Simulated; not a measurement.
# SnSeS: a jump into a vacancy on the Se sites

This session takes SnSeS and sets out to relax the cell and find the energy that an atom of Se needs to jump into a neighbouring vacancy.

Computed with an electronic-structure code (DFT PBE+D3(BJ), scalar-relativistic, plane waves, PAW, unless a step's input says otherwise).

**1. The structure to begin with**

The structure is trigonal, space group P3m1 (No. 156). The conventional cell has a = 3.760 Å, b = 3.760 Å, c = 6.364 Å, α = 90.00°, β = 90.00°, γ = 120.00°. Sn (site symmetry 3m) is surrounded by 3 S at 2.61 Å and 3 Se at 2.69 Å. Se (site symmetry 3m) has 3 Sn at 2.69 Å as nearest neighbours. S (site symmetry 3m) is surrounded by 3 Sn at 2.61 Å.

As a file:

```
CELL_PARAMETERS angstrom
3.76020 0.00000 0.00000
-1.88010 3.25643 0.00000
0.00000 0.00000 6.36403
ATOMIC_POSITIONS crystal
Sn 0.33333 0.66667 0.00765
Se 0.00000 0.00000 0.75771
S 0.66667 0.33333 0.23464
```

The structure comes from the Materials Project (structure only).

**2. Probe: one point at the start**

Input file input.yaml:

```yaml
crystal:
  lattice:
    - [3.76020271, 0.0, 0.0]
    - [-1.880101355, 3.2564310702, 0.0]
    - [0.0, 0.0, 6.36402501]
  atoms:
    - { symbol: Sn, position: [0.33333333, 0.66666667, 0.00764606] }
    - { symbol: Se, position: [0.0, 0.0, 0.7577104] }
    - { symbol: S, position: [0.66666667, 0.33333333, 0.23464454] }
basis:
  ecutwfc: 420
kpoints:
  mp_grid: { grid: [6, 6, 4] }
hamiltonian:
  xc: pbe
  dispersion: d3bj
scf:
  occupations: { method: gaussian, width: 0.1 }
output:
  forces: true
  stress: true
  eigenvalues: true
```

Launch:

```sh
> dft run input.yaml --threads 4 --pin off --max-ram 9216MiB --backend cpu --events-out ev --progress --plain --runs-dir out
```

Output, shortened:

```text
[...]
SCF converged after 6 iterations
Free energy (F): -12397.328217 eV
[...]
E sigma→0 (E₀):  -12397.328217 eV
Fermi energy:    6.934364 eV
[...]
--- Forces (eV/Å), atoms counted from 1 ---
  atom   1  Sn     0.00000000    -0.00000000     0.02911279
  atom   2  Se     0.00000000    -0.00000000    -0.25945190
  atom   3  S      0.00000000     0.00000000     0.23037940
[...]
--- Stress (GPa, compression-positive) ---
       -0.112423       0.000000       0.000000
        0.000000      -0.112423       0.000000
        0.000000       0.000000       0.111999
  P = ⅓ Tr σ = -0.0376 GPa (-0.376 kbar)
--- Band table (eV; the first three rows and the last of 24) ---
  k-point 0: bands = ["-40.1006", "-40.1006", "-40.0787", "-40.0787", "-40.0698", "-14.6828", "-14.6828", "-14.6486", "-14.6300", "-14.6300", "-7.2380", "-5.5370", "0.7671", "5.5022", "5.5022", "6.1203", "6.3942", "6.3942", "7.7962", "9.7488", "11.3445", "11.3445"]
[...]
```

Run time: 1.3 s. Hardware: 4 threads of Intel Xeon Platinum 8259CL at 2.50GHz (Skylake/Cascade Lake), shared host; peak memory 0.48 GiB.

Read-out: pressure 0.0 GPa, largest force 0.26 eV/Å, gap on this mesh 0.99 eV. By this gap the next run takes a mesh of 12×12×4 and a smearing of 0.02 eV.

**3. Relaxing cell and atoms**

input.yaml, as its differences from that of step 2:

```diff
@@ -12,3 +12,3 @@
 kpoints:
-  mp_grid: { grid: [6, 6, 4] }
+  mp_grid: { grid: [12, 12, 4] }
 hamiltonian:
@@ -17,3 +17,3 @@
 scf:
-  occupations: { method: gaussian, width: 0.1 }
+  occupations: { method: gaussian, width: 0.02 }
 output:
@@ -22 +22,10 @@
   eigenvalues: true
+  write_density: true
+  write_potential: true
+  elf: true
+  volumetric_format: npy
+relax:
+  adjacent_minimum: "off"
+  f_tol: 0.005
+  max_steps: 80
+  cell: { stress_tol: 0.05 }
```

Launch:

```sh
> dft run input.yaml --threads 4 --pin off --max-ram 9216MiB --backend cpu --events-out ev --progress --plain --runs-dir out
```

Output:

```text
Warning: RAYON_NUM_THREADS=4 ignored (pool sized by the plan → 4); use --threads N
Engine: dft, x86_64-unknown-linux-gnu
Pseudopotentials: kind: paw
Pseudopotential: Sn, paw, valence charge 14, recommended cutoff 420 eV (normal), Sn.paw
Pseudopotential: Se, paw, valence charge 16, recommended cutoff 420 eV (normal), Se.paw
Pseudopotential: S, paw, valence charge 6, recommended cutoff 420 eV (normal), S.paw
Functional definition: PBE
  parameter kappa = 0.804
  parameter beta = 0.06672455060314922
  exchange = pbe_x(kappa = kappa, mu = beta*pi^2/3)
  correlation = pbe_c(beta = beta)
Crystal: 3 atoms, lattice volume = 77.926 Å³
Basis set: ecut = 420 eV, 1533 PW (Γ), exchange–correlation on 54×54×90 points (8 copies of the dense FFT grid, shifted against one another)
Bands: 22, of which v1, the nominal top of the filled ones, is band 18 counted from 1 (17 counted from 0)
Symmetry: 6 space group operations
Space group: P3m1 (ITA 156), of the structure as read, at distance tolerance 4.3e-5 Å
k-points: 69 of 576 (time reversal used)
Non-local potential: Sn, projectors of the file, l = 0: 2, l = 1: 2, l = 2: 2, l = 3: 2
Non-local potential: Se, projectors of the file, l = 0: 2, l = 1: 2, l = 2: 3, l = 3: 1
Non-local potential: S, projectors of the file, l = 0: 2, l = 1: 2, l = 2: 2
PAW form: soft (Blöchl's): semilocal exchange-correlation on the pseudo side does not see the compensation charge
PAW one-centre angular grid: Sn, 590 points (default); XC on 64 Gauss nodes
PAW one-centre angular grid: Se, 590 points (default); XC on 64 Gauss nodes
PAW one-centre angular grid: S, 110 points (default); XC on 64 Gauss nodes
Initial density: superposition of atomic densities (neutral atoms: chi_scale 0, normalization atom), corrected by the library's trained network
Initial wavefunctions: pseudopotential atomic-orbital guess
Functional: x = pbe(κ = 0.804, μ = 0.2195149727645171), c = pbe(β = 0.06672455060314922)
SCF iter   1: F=—  HF=-12397.338395 eV  |F-HF|=—  |Δ(HF+E_count)|=         —  Δρ=1.55e-3  dr2=4.18e-3  ethr=1.77e-3  ⟨swp⟩=6.4  Hψ=7642  notcnv=0
preconditioner: auto → Resta (q_TF=auto, 2.399 Å⁻¹)  ε∞=2.9  [insulator: Δε(μ)=1.019 eV  Ē_g=15.756 eV  σ=0.020 eV  W_gap=1.00  n_scr=22 (ndim 8)  ℏωp=21.4 eV  f_vac=0.101  D(μ)=0.00/eV (n_scr^D=0)  ε∞_Penn≈2.9]
SCF iter   2: F=—  HF=-12397.336861 eV  |F-HF|=—  |Δ(HF+E_count)|=   1.53e-3  Δρ=6.82e-4  dr2=2.22e-4  ethr=1.16e-5  ⟨swp⟩=2.7  Hψ=3348  notcnv=0
SCF iter   3: F=—  HF=-12397.336940 eV  |F-HF|=—  |Δ(HF+E_count)|=   7.96e-5  Δρ=3.72e-4  dr2=6.20e-5  ethr=6.16e-7  ⟨swp⟩=2.0  Hψ=2760  notcnv=0
SCF iter   4: F=—  HF=-12397.336931 eV  |F-HF|=—  |Δ(HF+E_count)|=   9.27e-6  Δρ=9.73e-5  dr2=4.66e-6  ethr=1.72e-7  ⟨swp⟩=2.0  Hψ=1966  notcnv=0
SCF iter   5: F=—  HF=-12397.336936 eV  |F-HF|=—  |Δ(HF+E_count)|=   5.14e-6  Δρ=1.77e-5  dr2=3.09e-7  ethr=1.30e-8  ⟨swp⟩=2.0  Hψ=2079  notcnv=0
SCF iter   6: F=-12397.336937 eV  HF=-12397.336937 eV  |F-HF|=6.91e-8  |Δ(HF+E_count)|=   4.01e-7  Δρ=6.96e-6  dr2=4.92e-8  ethr=2.78e-10  ⟨swp⟩=10.0  Hψ=10630  notcnv=0
SCF 1 converged in 6 iterations: F = -12397.336937 eV  dr2 = 4.92e-8
relax step   1: F+E_penalty+E_count = -12397.33693663 eV  Δ(F+E_penalty+E_count) = +0.000e0 eV  max|allowed force component| = 2.709e-1 eV/Å  Δτ_max = 0.0000 Å  P = -0.073 GPa  Ω = 77.926 Å³  (6 SCF iters, dr2 threshold 1.00e-7 eV, accepted)
Crystal: 3 atoms, lattice volume = 71.882 Å³
Basis set: ecut = 420 eV, 1401 PW (Γ), exchange–correlation on 54×54×90 points (8 copies of the dense FFT grid, shifted against one another)
Initial density: handed on by an earlier stage of this run
Initial wavefunctions: those handed on with the density
iter 1 solved again at ethr=2.74e-4 eV; its pass at ethr=3.10e-3 eV (dr2=9.87e-2 eV) is discarded
SCF iter   1: F=—  HF=-12397.326155 eV  |F-HF|=—  |Δ(HF+E_count)|=         —  Δρ=1.02e-2  dr2=9.88e-2  ethr=2.74e-4  ⟨swp⟩=1.0  Hψ=9030  notcnv=0
preconditioner: auto → Resta (q_TF=auto, 2.431 Å⁻¹)  ε∞=3.0  [insulator: Δε(μ)=0.364 eV  Ē_g=15.696 eV  σ=0.020 eV  W_gap=1.00  n_scr=22 (ndim 8)  ℏωp=22.3 eV  f_vac=0.024  D(μ)=0.00/eV (n_scr^D=0)  ε∞_Penn≈3.0]
SCF iter   2: F=—  HF=-12397.299077 eV  |F-HF|=—  |Δ(HF+E_count)|=   2.71e-2  Δρ=4.68e-3  dr2=1.36e-2  ethr=2.74e-4  ⟨swp⟩=2.2  Hψ=2112  notcnv=0
SCF iter   3: F=—  HF=-12397.295540 eV  |F-HF|=—  |Δ(HF+E_count)|=   3.54e-3  Δρ=1.42e-3  dr2=1.59e-3  ethr=3.78e-5  ⟨swp⟩=3.0  Hψ=3030  notcnv=0
SCF iter   4: F=—  HF=-12397.295528 eV  |F-HF|=—  |Δ(HF+E_count)|=   1.20e-5  Δρ=4.03e-4  dr2=1.44e-4  ethr=4.41e-6  ⟨swp⟩=2.0  Hψ=3036  notcnv=0
SCF iter   5: F=—  HF=-12397.295537 eV  |F-HF|=—  |Δ(HF+E_count)|=   9.03e-6  Δρ=1.61e-4  dr2=2.90e-5  ethr=4.00e-7  ⟨swp⟩=2.0  Hψ=2760  notcnv=0
SCF iter   6: F=—  HF=-12397.295542 eV  |F-HF|=—  |Δ(HF+E_count)|=   4.86e-6  Δρ=5.29e-5  dr2=3.21e-6  ethr=8.05e-8  ⟨swp⟩=2.0  Hψ=2760  notcnv=0
SCF iter   7: F=—  HF=-12397.295545 eV  |F-HF|=—  |Δ(HF+E_count)|=   3.34e-6  Δρ=1.84e-5  dr2=3.27e-7  ethr=8.93e-9  ⟨swp⟩=2.0  Hψ=1974  notcnv=0
SCF iter   8: F=-12397.295546 eV  HF=-12397.295546 eV  |F-HF|=4.03e-8  |Δ(HF+E_count)|=   4.52e-7  Δρ=4.27e-6  dr2=1.59e-8  ethr=8.33e-10  ⟨swp⟩=10.0  Hψ=11841  notcnv=0
SCF 2 converged in 8 iterations: F = -12397.295546 eV  dr2 = 1.59e-8
  Residual-converged pass: ⟨swp⟩=1.0  Hψ=1794  notcnv=0  max |occ|·‖R‖ = 7.1e-9 eV (tolerance 1.0e-8 eV)  dr2=1.59e-8  dr2_onsite=1.29e-9  max |Δocc| = 1.9e-43
relax step   2: F+E_penalty+E_count = -12397.29554581 eV  Δ(F+E_penalty+E_count) = +4.139e-2 eV  max|allowed force component| = 7.889e-1 eV/Å  Δτ_max = 0.1801 Å  P = -0.988 GPa  Ω = 71.882 Å³  energy of the carried Pulay correction = +1.421e-3 eV  (8 SCF iters, dr2 threshold 3.00e-7 eV, rejected (line search))
Crystal: 3 atoms, lattice volume = 75.536 Å³
Basis set: ecut = 420 eV, 1497 PW (Γ), exchange–correlation on 54×54×90 points (8 copies of the dense FFT grid, shifted against one another)
iter 1 solved again at ethr=1.21e-4 eV; its pass at ethr=3.10e-3 eV (dr2=4.35e-2 eV) is discarded
SCF iter   1: F=—  HF=-12397.373133 eV  |F-HF|=—  |Δ(HF+E_count)|=         —  Δρ=6.69e-3  dr2=4.34e-2  ethr=1.21e-4  ⟨swp⟩=1.9  Hψ=8981  notcnv=0
preconditioner: auto → Resta (q_TF=auto, 2.411 Å⁻¹)  ε∞=2.9  [insulator: Δε(μ)=0.838 eV  Ē_g=15.701 eV  σ=0.020 eV  W_gap=1.00  n_scr=22 (ndim 8)  ℏωp=21.8 eV  f_vac=0.071  D(μ)=0.00/eV (n_scr^D=0)  ε∞_Penn≈2.9]
SCF iter   2: F=—  HF=-12397.361017 eV  |F-HF|=—  |Δ(HF+E_count)|=   1.21e-2  Δρ=3.11e-3  dr2=7.41e-3  ethr=1.21e-4  ⟨swp⟩=2.1  Hψ=2096  notcnv=0
SCF iter   3: F=—  HF=-12397.359079 eV  |F-HF|=—  |Δ(HF+E_count)|=   1.94e-3  Δρ=7.70e-4  dr2=6.69e-4  ethr=2.06e-5  ⟨swp⟩=2.2  Hψ=2482  notcnv=0
SCF iter   4: F=—  HF=-12397.359097 eV  |F-HF|=—  |Δ(HF+E_count)|=   1.84e-5  Δρ=2.66e-4  dr2=6.98e-5  ethr=1.86e-6  ⟨swp⟩=2.0  Hψ=3035  notcnv=0
SCF iter   5: F=—  HF=-12397.359131 eV  |F-HF|=—  |Δ(HF+E_count)|=   3.39e-5  Δρ=1.10e-4  dr2=1.51e-5  ethr=1.94e-7  ⟨swp⟩=2.0  Hψ=2760  notcnv=0
SCF iter   6: F=—  HF=-12397.359136 eV  |F-HF|=—  |Δ(HF+E_count)|=   4.30e-6  Δρ=3.87e-5  dr2=1.71e-6  ethr=4.18e-8  ⟨swp⟩=2.0  Hψ=2760  notcnv=0
SCF iter   7: F=—  HF=-12397.359136 eV  |F-HF|=—  |Δ(HF+E_count)|=   7.93e-7  Δρ=1.34e-5  dr2=1.80e-7  ethr=4.76e-9  ⟨swp⟩=2.0  Hψ=1974  notcnv=0
SCF iter   8: F=—  HF=-12397.359137 eV  |F-HF|=—  |Δ(HF+E_count)|=   2.99e-7  Δρ=3.08e-6  dr2=7.99e-9  ethr=5.01e-10  ⟨swp⟩=2.0  Hψ=2557  notcnv=0
SCF iter   9: F=—  HF=-12397.359137 eV  |F-HF|=—  |Δ(HF+E_count)|=   2.81e-8  Δρ=9.89e-7  dr2=8.72e-10  ethr=2.22e-11  ⟨swp⟩=2.0  Hψ=2542  notcnv=0
SCF iter  10: F=—  HF=-12397.359137 eV  |F-HF|=—  |Δ(HF+E_count)|=   1.61e-9  Δρ=3.37e-7  dr2=1.14e-10  ethr=2.42e-12  ⟨swp⟩=2.0  Hψ=2596  notcnv=0
SCF iter  11: F=-12397.359137 eV  HF=-12397.359137 eV  |F-HF|=1.82e-11  |Δ(HF+E_count)|=  2.58e-10  Δρ=8.99e-8  dr2=7.97e-12  ethr=1.00e-12  ⟨swp⟩=6.6  Hψ=7118  notcnv=0
SCF 3 converged in 11 iterations: F = -12397.359137 eV  dr2 = 7.97e-12
relax step   3: F+E_penalty+E_count = -12397.35913678 eV  Δ(F+E_penalty+E_count) = -2.220e-2 eV  max|allowed force component| = 1.412e-2 eV/Å  Δτ_max = 0.0648 Å  P = -0.462 GPa  Ω = 75.536 Å³  energy of the carried Pulay correction = +5.487e-4 eV  (11 SCF iters, accepted)
[... 11 lines left out ...]
relax step   4: F+E_penalty+E_count = -12397.36944721 eV  Δ(F+E_penalty+E_count) = -1.031e-2 eV  max|allowed force component| = 5.626e-2 eV/Å  Δτ_max = 0.0443 Å  P = -0.208 GPa  Ω = 73.466 Å³  energy of the carried Pulay correction = +1.038e-3 eV  (6 SCF iters, dr2 threshold 3.00e-7 eV, accepted)
[... 11 lines left out ...]
relax step   5: F+E_penalty+E_count = -12397.37337363 eV  Δ(F+E_penalty+E_count) = -3.926e-3 eV  max|allowed force component| = 3.365e-2 eV/Å  Δτ_max = 0.0437 Å  P = +0.266 GPa  Ω = 71.397 Å³  energy of the carried Pulay correction = +1.540e-3 eV  (6 SCF iters, dr2 threshold 3.00e-7 eV, accepted)
[... 9 lines left out ...]
relax step   6: F+E_penalty+E_count = -12397.37403353 eV  Δ(F+E_penalty+E_count) = -6.599e-4 eV  max|allowed force component| = 1.914e-2 eV/Å  Δτ_max = 0.0158 Å  P = +0.079 GPa  Ω = 72.107 Å³  energy of the carried Pulay correction = +1.366e-3 eV  (5 SCF iters, dr2 threshold 3.00e-7 eV, accepted)
[... 8 lines left out ...]
relax step   7: F+E_penalty+E_count = -12397.37405594 eV  Δ(F+E_penalty+E_count) = -2.241e-5 eV  max|allowed force component| = 1.243e-3 eV/Å  Δτ_max = 0.0012 Å  P = +0.007 GPa  Ω = 72.137 Å³  energy of the carried Pulay correction = +1.359e-3 eV  (4 SCF iters, dr2 threshold 3.24e-8 eV, accepted)
Basis set: ecut = 420 eV, 1411 PW (Γ), exchange–correlation on 54×54×80 points (8 copies of the dense FFT grid, shifted against one another)
Initial wavefunctions: pseudopotential atomic-orbital guess (no wavefunctions were taken with the density)
iter 1 solved again at ethr=1.62e-7 eV; its pass at ethr=3.10e-3 eV (dr2=5.83e-5 eV) is discarded
SCF iter   1: F=—  HF=-12397.373037 eV  |F-HF|=—  |Δ(HF+E_count)|=         —  Δρ=7.24e-5  dr2=5.28e-7  ethr=1.62e-7  ⟨swp⟩=3.2  Hψ=11639  notcnv=0
preconditioner: auto → Resta (q_TF=auto, 2.430 Å⁻¹)  ε∞=3.0  [insulator: Δε(μ)=0.861 eV  Ē_g=15.770 eV  σ=0.020 eV  W_gap=1.00  n_scr=22 (ndim 8)  ℏωp=22.3 eV  f_vac=0.031  D(μ)=0.00/eV (n_scr^D=0)  ε∞_Penn≈3.0]
SCF iter   2: F=—  HF=-12397.373028 eV  |F-HF|=—  |Δ(HF+E_count)|=   8.19e-6  Δρ=3.74e-5  dr2=1.59e-7  ethr=1.47e-9  ⟨swp⟩=2.0  Hψ=2752  notcnv=0
SCF iter   3: F=—  HF=-12397.373029 eV  |F-HF|=—  |Δ(HF+E_count)|=   5.29e-7  Δρ=8.82e-6  dr2=1.61e-8  ethr=4.43e-10  ⟨swp⟩=2.1  Hψ=2374  notcnv=0
SCF iter   4: F=—  HF=-12397.373029 eV  |F-HF|=—  |Δ(HF+E_count)|=   2.69e-8  Δρ=1.50e-6  dr2=1.58e-9  ethr=4.48e-11  ⟨swp⟩=2.0  Hψ=2760  notcnv=0
SCF iter   5: F=—  HF=-12397.373029 eV  |F-HF|=—  |Δ(HF+E_count)|=  2.76e-10  Δρ=3.66e-7  dr2=6.44e-11  ethr=4.38e-12  ⟨swp⟩=2.6  Hψ=2490  notcnv=0
SCF iter   6: F=-12397.373029 eV  HF=-12397.373029 eV  |F-HF|=2.18e-11  |Δ(HF+E_count)|=  1.13e-10  Δρ=1.02e-7  dr2=9.14e-12  ethr=1.00e-12  ⟨swp⟩=6.1  Hψ=6632  notcnv=0
SCF 8 converged in 6 iterations: F = -12397.373029 eV  dr2 = 9.14e-12
relax step   8: F+E_penalty+E_count = -12397.37302898 eV  Δ(F+E_penalty+E_count) = +1.027e-3 eV  max|allowed force component| = 1.761e-3 eV/Å  Δτ_max = 0.0000 Å  P = +0.001 GPa  Ω = 72.137 Å³  stress off target by 8.55e-3 GPa  SCF on the basis re-selected at this cell (its energy is not comparable with the rows above)  (6 SCF iters)
basis re-selected at this cell: Δ(F+E_penalty+E_count) = +1.027e-3 eV, ΔP = -0.006 GPa vs the last step (what re-selecting the basis moved, of the pressure what is left beyond the Pulay correction that the steps carried, after the strain that the cell walked since its last selection, with what the two solves' SCF thresholds leave and, on support functions, any second-order correction that the steps lacked; it is no measure of the basis error at this ecutwfc). The dense FFT grid was sized anew with the basis: this SCF ran on 27×27×40 points, the steps before it on 27×27×45, so part of this shift can come from that change (see relax.cell in the input reference). This SCF's stress stands 8.55e-3 GPa from its target on what of the cell is left free (relax.cell.stress_tol is 5.00e-2 GPa) and its largest allowed force component is 1.76e-3 eV/Å (relax.f_tol is 5.00e-3 eV/Å): within both
SCF converged after 6 iterations
Free energy (F): -12397.373029 eV
Harris-Foulkes:  -12397.373029 eV  (|F-HF|=2.18e-11)
Internal energy: -12397.373029 eV  (E = F + TS)
E sigma→0 (E₀):  -12397.373029 eV
Fermi energy:    8.036683 eV
--- Per-component energies (eV) ---
  E_band       = -488.044739
  E_kinetic    = 412.451110
  E_local      = -3969.317261  (includes V_loc(G=0)·N_el)
  E_nonlocal   = -597.793557
  E_hartree    = 2048.086861
  E_xc         = -582.260019
  E_vxc        = -280.017261  (∫ρ·V_xc dr)
  E_paw        = -6653.244720  (= ΣΔE_a)
  E_vpaw       = -149.540943  (= ΣTr[D̂ρ^β])
  E_aug_tail   = -0.000608  (compensation charges beyond the density's cutoff)
  E_ewald      = -3054.255096
  E_disp       = -1.039739  (pairwise vdW)
  E_smearing   = -0.000000  (= −TS)
  E_closure    = 0.000000  (closes the sum)
  Σ components = -12397.373029   (vs F -12397.373029, Δ=0.00e0)
--- Forces (eV/Å), atoms counted from 1 ---
  atom   1  Sn     0.00000000    -0.00000000     0.00083545
  atom   2  Se     0.00000000    -0.00000000    -0.00176130
  atom   3  S     -0.00000000     0.00000000     0.00092509
  max |Σ_I F_I| component: 7.58e-7 eV/Å
--- Stress (GPa, compression-positive) ---
        0.006495       0.000000      -0.000000
        0.000000       0.006495       0.000000
       -0.000000       0.000000      -0.008549
  P = ⅓ Tr σ = 0.0015 GPa (0.015 kbar)
--- Band table (eV; the first three rows and the last of 69) ---
  k-point 0: bands = ["-39.0998", "-39.0998", "-39.0853", "-39.0853", "-39.0791", "-13.6347", "-13.6347", "-13.6000", "-13.5816", "-13.5816", "-6.2748", "-4.4142", "1.4498", "6.5495", "6.5495", "7.4129", "7.4129", "7.5170", "8.7458", "10.8395", "12.4810", "12.4810"]
  k-point 1: bands = ["-39.0998", "-39.0998", "-39.0853", "-39.0853", "-39.0791", "-13.6347", "-13.6347", "-13.5998", "-13.5816", "-13.5816", "-6.1668", "-4.6412", "1.9400", "6.3248", "6.5296", "6.5296", "7.4712", "7.4712", "9.6129", "10.8706", "12.3034", "12.3034"]
  k-point 2: bands = ["-39.0998", "-39.0998", "-39.0853", "-39.0853", "-39.0791", "-13.6347", "-13.6347", "-13.5997", "-13.5816", "-13.5816", "-6.0255", "-4.8919", "2.5862", "5.3420", "6.5117", "6.5117", "7.5289", "7.5289", "10.1343", "10.8767", "12.1382", "12.1382"]
  k-point 68: bands = ["-39.0994", "-39.0994", "-39.0855", "-39.0855", "-39.0787", "-13.6528", "-13.6507", "-13.5816", "-13.5809", "-13.5622", "-4.0886", "-4.0517", "0.3731", "3.2579", "3.4487", "3.8427", "7.1144", "7.2726", "10.1036", "12.2553", "12.2994", "13.8507"]
--- Relaxed structure (7 steps of the walk, 6 accepted, 1 SCFs on fresh bases) ---
  F+E_penalty+E_count = -12397.37302898 eV   max|allowed force component| = 1.761e-3 eV/Å   (the final SCF, on the basis selected at the relaxed cell)
  cell:  # Å, volume = 72.1373 Å³
    - [3.7535202050081313, 3.617002323863102e-33, -1.921532484552273e-33]
    - [-1.8767601025040657, 3.2506438511552163, 1.0700621925159675e-32]
    - [-3.252133390779749e-33, 1.903454543426971e-32, 5.912231725980872]
  atoms:
    - { symbol: Sn, position: [0.33333333333333326, 0.6666666666666665, 0.00818813144197548] }
    - { symbol: Se, position: [2.023982732016143e-33, 4.0479654640322866e-33, 0.735997928084184] }
    - { symbol: S, position: [0.6666666666666665, 0.33333333333333326, 0.25581494047384035] }
```

Wall time 30 s (4 threads of Intel Xeon Platinum 8259CL at 2.50GHz (Skylake/Cascade Lake), shared host); peak memory 0.6 GiB.

The steps of the relaxation:

```
step  E - E(step 1) (eV/cell)  largest force component (eV/Å)  pressure (GPa)  volume (Å³)
   1                   0.0000                          0.2709           -0.07        77.93
   2                   0.0414                          0.7889           -0.99        71.88
   3                  -0.0222                          0.0141           -0.46        75.54
   4                  -0.0325                          0.0563           -0.21        73.47
   5                  -0.0364                          0.0336            0.27        71.40
   6                  -0.0371                          0.0191            0.08        72.11
   7                  -0.0371                          0.0012            0.01        72.14
   8                  -0.0361                          0.0018            0.00        72.14
```

Step 1 is the start. Step 8 repeats the geometry before it on a plane-wave basis chosen anew for that cell, so its energy need not be comparable with the rows above. Step 2 was tried and not accepted.

|  | before | after | change |
| --- | --- | --- | --- |
| a (Å) | 3.760 | 3.754 | -0.2 % |
| b (Å) | 3.760 | 3.754 | -0.2 % |
| c (Å) | 6.364 | 5.912 | -7.1 % |
| volume (Å³/atom) | 25.98 | 24.05 | -7.4 % |
| shortest distance (Å) | 2.608 | 2.615 | +0.3 % |
| space group (0.01 Å) | P3m1 | P3m1 | same |

Forces and stress were held to the start's 6 operations: a distortion of lower symmetry was not tested.

Density in a lattice plane of the grid's cell (edges 3.75 and 5.91 Å, at 0.000 of the third edge), which holds Se.

Values in e/Å³, 12 rows by 8 columns:
```
 0.47  0.39  0.27  0.22  0.22  0.22  0.27  0.39
 3.57  1.40  0.48  0.20  0.13  0.20  0.48  1.40
39.33  7.62  0.67  0.18  0.09  0.18  0.67  7.62
10.70  2.91  0.49  0.12  0.05  0.12  0.49  2.91
 0.77  0.51  0.20  0.06  0.03  0.06  0.20  0.51
 0.15  0.11  0.06  0.04  0.04  0.04  0.06  0.11
 0.04  0.04  0.05  0.08  0.10  0.08  0.05  0.04
 0.02  0.03  0.09  0.20  0.27  0.20  0.09  0.03
 0.03  0.04  0.13  0.31  0.43  0.31  0.13  0.04
 0.03  0.05  0.14  0.32  0.44  0.32  0.14  0.05
 0.05  0.07  0.14  0.28  0.38  0.28  0.14  0.07
 0.12  0.13  0.17  0.26  0.34  0.26  0.17  0.13
```
Columns run along the first of these edges and rows up along the second, over one cell in 8 and 12 even steps from the bottom left corner. Atoms in the plane (fractional): Se at (0.00, 0.74).

ELF in the same plane.

Values, 12 rows by 8 columns:
```
0.64 0.64 0.52 0.28 0.23 0.28 0.52 0.64
0.59 0.73 0.73 0.42 0.21 0.42 0.73 0.73
0.12 0.54 0.77 0.46 0.11 0.46 0.77 0.54
0.55 0.76 0.78 0.41 0.06 0.41 0.78 0.76
0.86 0.84 0.67 0.17 0.03 0.17 0.67 0.84
0.68 0.50 0.12 0.04 0.05 0.04 0.12 0.50
0.06 0.04 0.07 0.32 0.50 0.32 0.07 0.04
0.01 0.04 0.28 0.66 0.76 0.66 0.28 0.04
0.01 0.06 0.36 0.71 0.80 0.71 0.36 0.06
0.02 0.05 0.29 0.61 0.70 0.61 0.29 0.05
0.04 0.07 0.19 0.32 0.33 0.32 0.19 0.07
0.27 0.25 0.23 0.23 0.24 0.23 0.23 0.25
```
Columns run along the first of these edges and rows up along the second, over one cell in 8 and 12 even steps from the bottom left corner. Atoms in the plane (fractional): Se at (0.00, 0.74).

Both are smooth fields of the valence electrons: close to the nuclei they are not physical.

Outside the cores ELF peaks at 0.93 beside S, off the lines to its neighbours, 0.9 Å from S; 0.88 in the shell around S, 0.8 Å from S; 0.86 beside Se, off the lines to its neighbours, 0.8 Å from Se.

**4. Setting up the jump**

The supercell lacks one Se atom, at fractional position (0.368, 0.368, 0.000), and holds 23 atoms. Atom 10 (Se), 3.75 Å away, is to jump into the empty site. The cell is fixed.

[end of part 1 of 2]
